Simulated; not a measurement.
**BH5O2SSi: a spread of methods and bases**

How do the results and run time of BH5O2SSi respond when the settings are drawn wide?

Method: the settings change from run to run; program: unnamed code, Gaussian basis.

### 1 The geometry

The geometry comes from an earlier relaxation with PBE0-D4 in a triple-zeta def2 set; it is a stationary point, not always the lowest conformer.

SMILES `OB(S)O[SiH3]`, 10 atoms, charge 0, spin multiplicity 1.

Atoms are counted from 1 here; the program's logs count them from 0.

Bond lengths: O1–B2 1.358 Å, O1–H6 0.959 Å, B2–S3 1.836 Å, B2–O4 1.352 Å, S3–H7 1.342 Å, O4–Si5 1.638 Å, Si5–H8 1.482 Å, Si5–H9 1.482 Å, Si5–H10 1.489 Å. Angles: B2–O1–H6 114.5°, O1–B2–S3 118.9°, O1–B2–O4 117.2°, S3–B2–O4 123.9°, B2–S3–H7 96.9°, B2–O4–Si5 142.6°, O4–Si5–H8 108.6°, O4–Si5–H9 108.6°, O4–Si5–H10 110.7°, H8–Si5–H9 110.3°, H8–Si5–H10 109.3°, H9–Si5–H10 109.3°.

### 2 PBE0-DH/def2-SVPD

This run has atoms shaken by 0.08 Å.

in.yaml reads:

```yaml
crystal:
  periodic: [false, false, false]
  atoms:
    - {symbol: O, position_ang: [-1.460093, 0.061300, -1.900406]}
    - {symbol: B, position_ang: [-0.469260, 0.001779, -1.156597]}
    - {symbol: S, position_ang: [1.328244, -0.332418, -1.832261]}
    - {symbol: O, position_ang: [-0.602336, 0.055585, 0.273312]}
    - {symbol: Si, position_ang: [-0.040811, 0.003883, 1.677909]}
    - {symbol: H, position_ang: [-1.136049, -0.117376, -2.765837]}
    - {symbol: H, position_ang: [1.954339, -0.251391, -0.660165]}
    - {symbol: H, position_ang: [-0.291389, 1.405143, 2.350450]}
    - {symbol: H, position_ang: [-0.599801, -1.032883, 2.556042]}
    - {symbol: H, position_ang: [1.433597, -0.082876, 1.646018]}
basis:
  gaussian: {orbitals: def2-SVPD}
hamiltonian: {xc: {name: PBE0-DH}}
output: {forces: true}
```

On the command line:

```bash
$ dft run in.yaml --threads 4 --pin off --events-out ev --progress --plain --max-ram 10444MiB
```

Standard output, shortened:

```text
Functional definition: PBE0-DH
  name "PBE0-DH"
  cite "Brémond & Adamo, J. Chem. Phys. 135, 024106 (2011) doi:10.1063/1.3604569"
  cite "Perdew, Burke & Ernzerhof, Phys. Rev. Lett. 77, 3865 (1996) doi:10.1103/PhysRevLett.77.3865"
[...]
1513 factors; integrals over basis functions are off by at most 9.4e-4 eV
[...]
mean field -23542.05549601 eV, -865.1545821001 hartree, gradient 3.2e-6 eV, S^2 0.000000; 0 other end points of the search recorded, 0 dependent functions left out
13 core orbitals not correlated: weight in the atoms' cores, before any rotation towards them, 1.000 or more for the frozen orbitals, at most 0.000 for the correlated occupied ones
reference -23542.05552640 eV, -865.1545832168 hartree; 15, 15 occupied and 129, 129 virtual orbitals, 1513 factors
second order -23.92734933 eV of doubles, -0.00000000 eV of singles
[...]
Total energy: -23545.04644506 eV, -865.2644974505 hartree
Atom 0 at    -1.460093     0.061300    -1.900406 Å, force    -4.246679     0.334551    -2.916092 eV/Å
Atom 1 at    -0.469260     0.001779    -1.156597 Å, force     6.182567    -0.829482     6.602572 eV/Å
Atom 2 at     1.328244    -0.332418    -1.832261 Å, force    -1.635972     0.346596     0.004746 eV/Å
Atom 3 at    -0.602336     0.055585     0.273312 Å, force    -2.486071    -0.005080    -8.399353 eV/Å
Atom 4 at    -0.040811     0.003883     1.677909 Å, force     2.307590     1.972405     6.220524 eV/Å
Atom 5 at    -1.136049    -0.117376    -2.765837 Å, force    -0.421458    -0.020764    -1.464996 eV/Å
Atom 6 at     1.954339    -0.251391    -0.660165 Å, force     0.067643     0.016420     0.362444 eV/Å
Atom 7 at    -0.291389     1.405143     2.350450 Å, force     0.061551    -1.180590    -0.401619 eV/Å
Atom 8 at    -0.599801    -1.032883     2.556042 Å, force    -0.175556    -0.325783    -0.023504 eV/Å
Atom 9 at     1.433597    -0.082876     1.646018 Å, force     0.346385    -0.308273     0.015278 eV/Å
Dipole moment:    -0.044347    -0.100607    -0.270780 e Å
```

Run time: 2.5 s. Hardware: 4 threads of AMD EPYC 9R45, shared host; peak memory 0.58 GiB.

Largest force 9.083 eV/Å, dipole 1.40 D.

### 3 B2GP-PLYP/cc-pVTZ

This run has unrestricted orbitals.

in.yaml reads:

```yaml
crystal:
  periodic: [false, false, false]
  atoms:
    - {symbol: O, position_ang: [-1.475763, 0.045995, -1.952745]}
    - {symbol: B, position_ang: [-0.421918, -0.027041, -1.098998]}
    - {symbol: S, position_ang: [1.262488, -0.277380, -1.786274]}
    - {symbol: O, position_ang: [-0.687680, 0.092338, 0.221341]}
    - {symbol: Si, position_ang: [0.025453, 0.105824, 1.695984]}
    - {symbol: H, position_ang: [-1.244416, -0.042903, -2.879013]}
    - {symbol: H, position_ang: [1.915935, -0.279588, -0.614478]}
    - {symbol: H, position_ang: [-0.252445, 1.408835, 2.344020]}
    - {symbol: H, position_ang: [-0.536781, -1.001525, 2.503847]}
    - {symbol: H, position_ang: [1.498226, -0.075857, 1.569316]}
basis:
  gaussian: {orbitals: cc-pVTZ}
magnetization: {spin_polarized: true, initial_magnetization: 0}
hamiltonian: {xc: {name: B2GP-PLYP}}
```

Launched as before.

Standard output, shortened:

```text
Functional definition: B2GP-PLYP
  name "B2GP-PLYP"
  cite "Karton, Tarnopolsky, Lamère, Schatz & Martin, J. Phys. Chem. A 112, 12868 (2008) doi:10.1021/jp801805p"
  cite "Becke, Phys. Rev. A 38, 3098 (1988) doi:10.1103/PhysRevA.38.3098"
  cite "Lee, Yang & Parr, Phys. Rev. B 37, 785 (1988) doi:10.1103/PhysRevB.37.785"
[...]
1335 factors; integrals over basis functions are off by at most 1.8e-3 eV
[...]
mean field -23549.09719584 eV, -865.4133597958 hartree, gradient 5.5e-6 eV, S^2 0.000000; 0 other end points of the search recorded, 0 dependent functions left out
13 core orbitals not correlated: weight in the atoms' cores, before any rotation towards them, 1.000 or more for the frozen orbitals, at most 0.000 for the correlated occupied ones
reference -23549.09732438 eV, -865.4133645194 hartree; 15, 15 occupied and 200, 200 virtual orbitals, 1335 factors
second order -27.24335835 eV of doubles, -0.00000000 eV of singles
Total energy: -23558.90493338 eV, -865.7737875026 hartree
```

Wall time 2.2 s (4 threads of AMD EPYC 9R45, shared host); peak memory 0.74 GiB.

⟨S²⟩ 0.000.

### 4 PBE0-DH/aug-cc-pVTZ

Options: a grid of angular degree 47, high accuracy, the search for lower states set to light.

Changes to in.yaml since step 3:

```diff
@@ -14,4 +14,6 @@
 basis:
-  gaussian: {orbitals: cc-pVTZ}
-magnetization: {spin_polarized: true, initial_magnetization: 0}
-hamiltonian: {xc: {name: B2GP-PLYP}}
+  gaussian: {orbitals: aug-cc-pVTZ, final_grid: {core_spheres: 20, valence_spheres: 16, degree: 47}}
+hamiltonian: {xc: {name: PBE0-DH}}
+accuracy: high
+scf: {lower_state_search: light}
+output: {forces: true}
```

Launched as before.

Standard output, shortened:

```text
Functional definition: PBE0-DH
  name "PBE0-DH"
  cite "Brémond & Adamo, J. Chem. Phys. 135, 024106 (2011) doi:10.1063/1.3604569"
  cite "Perdew, Burke & Ernzerhof, Phys. Rev. Lett. 77, 3865 (1996) doi:10.1103/PhysRevLett.77.3865"
[...]
5428 factors; integrals over basis functions are off by at most 3.7e-9 eV
[...]
mean field -23555.01717118 eV, -865.6309148768 hartree, gradient 6.4e-8 eV, S^2 0.000000; 0 other end points of the search recorded, 0 dependent functions left out
13 core orbitals not correlated: weight in the atoms' cores, before any rotation towards them, 1.000 or more for the frozen orbitals, at most 0.000 for the correlated occupied ones
reference -23555.01717520 eV, -865.6309150245 hartree; 15, 15 occupied and 325, 325 virtual orbitals, 5428 factors
second order -29.62047421 eV of doubles, -0.00000000 eV of singles
[...]
Total energy: -23558.71973448 eV, -865.7669815682 hartree
Atom 0 at    -1.475763     0.045995    -1.952745 Å, force     0.169793    -0.035455    -0.196504 eV/Å
Atom 1 at    -0.421918    -0.027041    -1.098998 Å, force    -0.113004     0.024742     0.095355 eV/Å
Atom 2 at     1.262488    -0.277380    -1.786274 Å, force     0.011443     0.004667     0.106126 eV/Å
Atom 3 at    -0.687680     0.092338     0.221341 Å, force    -0.002349    -0.018137    -0.257439 eV/Å
Atom 4 at     0.025453     0.105824     1.695984 Å, force     0.064277     0.002413     0.126758 eV/Å
Atom 5 at    -1.244416    -0.042903    -2.879013 Å, force    -0.061312     0.025301     0.276167 eV/Å
Atom 6 at     1.915935    -0.279588    -0.614478 Å, force    -0.040830    -0.001280    -0.093191 eV/Å
Atom 7 at    -0.252445     1.408835     2.344020 Å, force     0.011224    -0.056065    -0.026210 eV/Å
Atom 8 at    -0.536781    -1.001525     2.503847 Å, force     0.024072     0.047333    -0.033241 eV/Å
Atom 9 at     1.498226    -0.075857     1.569316 Å, force    -0.063314     0.006481     0.002178 eV/Å
Dipole moment:     0.172434    -0.016359     0.067256 e Å
```

Wall time 36 s (4 threads of AMD EPYC 9R45, shared host); peak memory 4.2 GiB.

Largest force 0.284 eV/Å, dipole 0.89 D.

### 5 CAM-B3LYP/6-31++G**

Options: multiplicity 3, high accuracy.

Changes to in.yaml since step 4:

```diff
@@ -14,6 +14,5 @@
 basis:
-  gaussian: {orbitals: aug-cc-pVTZ, final_grid: {core_spheres: 20, valence_spheres: 16, degree: 47}}
-hamiltonian: {xc: {name: PBE0-DH}}
+  gaussian: {orbitals: "6-31++G**"}
+magnetization: {spin_polarized: true, initial_magnetization: 2}
+hamiltonian: {xc: {name: CAM-B3LYP}}
 accuracy: high
-scf: {lower_state_search: light}
-output: {forces: true}
```

The command is unchanged.

Standard output, shortened:

```text
Functional definition: CAM-B3LYP
  name "CAM-B3LYP"
  cite "Yanai, Tew & Handy, Chem. Phys. Lett. 393, 51 (2004) doi:10.1016/j.cplett.2004.06.011"
  cite "Iikura, Tsuneda, Yanai & Hirao, J. Chem. Phys. 115, 3540 (2001) doi:10.1063/1.1383587"
  cite "Becke, Phys. Rev. A 38, 3098 (1988) doi:10.1103/PhysRevA.38.3098"
  cite "Lee, Yang & Parr, Phys. Rev. B 37, 785 (1988) doi:10.1103/PhysRevB.37.785"
  cite "Vosko, Wilk & Nusair, Can. J. Phys. 58, 1200 (1980) doi:10.1139/p80-159"
[...]
  # Exact exchange under (alpha + beta erf(omega r))/r, Becke's under what is left of 1/r.
[...]
2749 factors; integrals over basis functions are off by at most 3.9e-9 eV
629 factors; integrals over basis functions are off by at most 2.3e-9 eV
[...]
mean field -23561.36819437 eV, -865.8643106740 hartree, gradient 3.6e-8 eV, S^2 2.005611; 4 other end points of the search recorded, 0 dependent functions left out
reference -23561.36821357 eV, -865.8643113798 hartree; 29, 27 occupied and 104, 106 virtual orbitals, 2749 factors
Total energy: -23561.36821357 eV, -865.8643113798 hartree
```

Run time: 5.5 s. Hardware: 4 threads of AMD EPYC 9R45, shared host; peak memory 1 GiB.

⟨S²⟩ 2.006.

### 6 revPBE0/aug-cc-pVDZ

Set apart from the defaults: a point charge of 2.00 e beside it, the search for lower states set to light.

Changes to in.yaml since step 5:

```diff
@@ -14,5 +14,5 @@
 basis:
-  gaussian: {orbitals: "6-31++G**"}
-magnetization: {spin_polarized: true, initial_magnetization: 2}
-hamiltonian: {xc: {name: CAM-B3LYP}}
-accuracy: high
+  gaussian: {orbitals: aug-cc-pVDZ, point_charges: [{charge: 2.00, position_ang: [4.614, -0.839, 0.759]}]}
+hamiltonian: {xc: {name: revPBE0}}
+scf: {lower_state_search: light}
+output: {forces: true}
```

The command is unchanged.

Standard output, shortened:

```text
Functional definition: revPBE0
  name "revPBE0"
  cite "Zhang & Yang, Phys. Rev. Lett. 80, 890 (1998) doi:10.1103/PhysRevLett.80.890"
  cite "Adamo & Barone, J. Chem. Phys. 110, 6158 (1999) doi:10.1063/1.478522"
  cite "Perdew, Burke & Ernzerhof, Phys. Rev. Lett. 77, 3865 (1996) doi:10.1103/PhysRevLett.77.3865"
[...]
1644 factors; integrals over basis functions are off by at most 8.7e-4 eV
[...]
mean field -23564.93322268 eV, -865.9953230480 hartree, gradient 4.2e-5 eV, S^2 0.000000; 4 other end points of the search recorded, 0 dependent functions left out
[...]
reference -23564.93330649 eV, -865.9953261280 hartree; 28, 28 occupied and 140, 140 virtual orbitals, 1644 factors
Total energy: -23564.93330649 eV, -865.9953261280 hartree
Atom 0 at    -1.475763     0.045995    -1.952745 Å, force     0.776168     0.052607     0.304937 eV/Å
Atom 1 at    -0.421918    -0.027041    -1.098998 Å, force    -1.498962    -0.035632     0.042343 eV/Å
Atom 2 at     1.262488    -0.277380    -1.786274 Å, force     0.468996    -0.120663    -1.087281 eV/Å
Atom 3 at    -0.687680     0.092338     0.221341 Å, force     0.200193    -0.146819    -1.111575 eV/Å
Atom 4 at     0.025453     0.105824     1.695984 Å, force    -1.089158     0.151024     1.674207 eV/Å
Atom 5 at    -1.244416    -0.042903    -2.879013 Å, force    -0.261180    -0.030701    -0.371967 eV/Å
Atom 6 at     1.915935    -0.279588    -0.614478 Å, force     0.698387     0.129027     0.954846 eV/Å
Atom 7 at    -0.252445     1.408835     2.344020 Å, force     0.263302     0.244649     0.000980 eV/Å
Atom 8 at    -0.536781    -1.001525     2.503847 Å, force     0.202215    -0.208273     0.016178 eV/Å
Atom 9 at     1.498226    -0.075857     1.569316 Å, force     1.377812    -0.199310    -0.300522 eV/Å
Dipole moment:    -1.676269     0.359139    -0.492304 e Å
```

Wall time 3.2 s (4 threads of AMD EPYC 9R45, shared host); peak memory 0.54 GiB.

Largest force 2.003 eV/Å, dipole 8.57 D.

(Continued in part 2 of 2.)
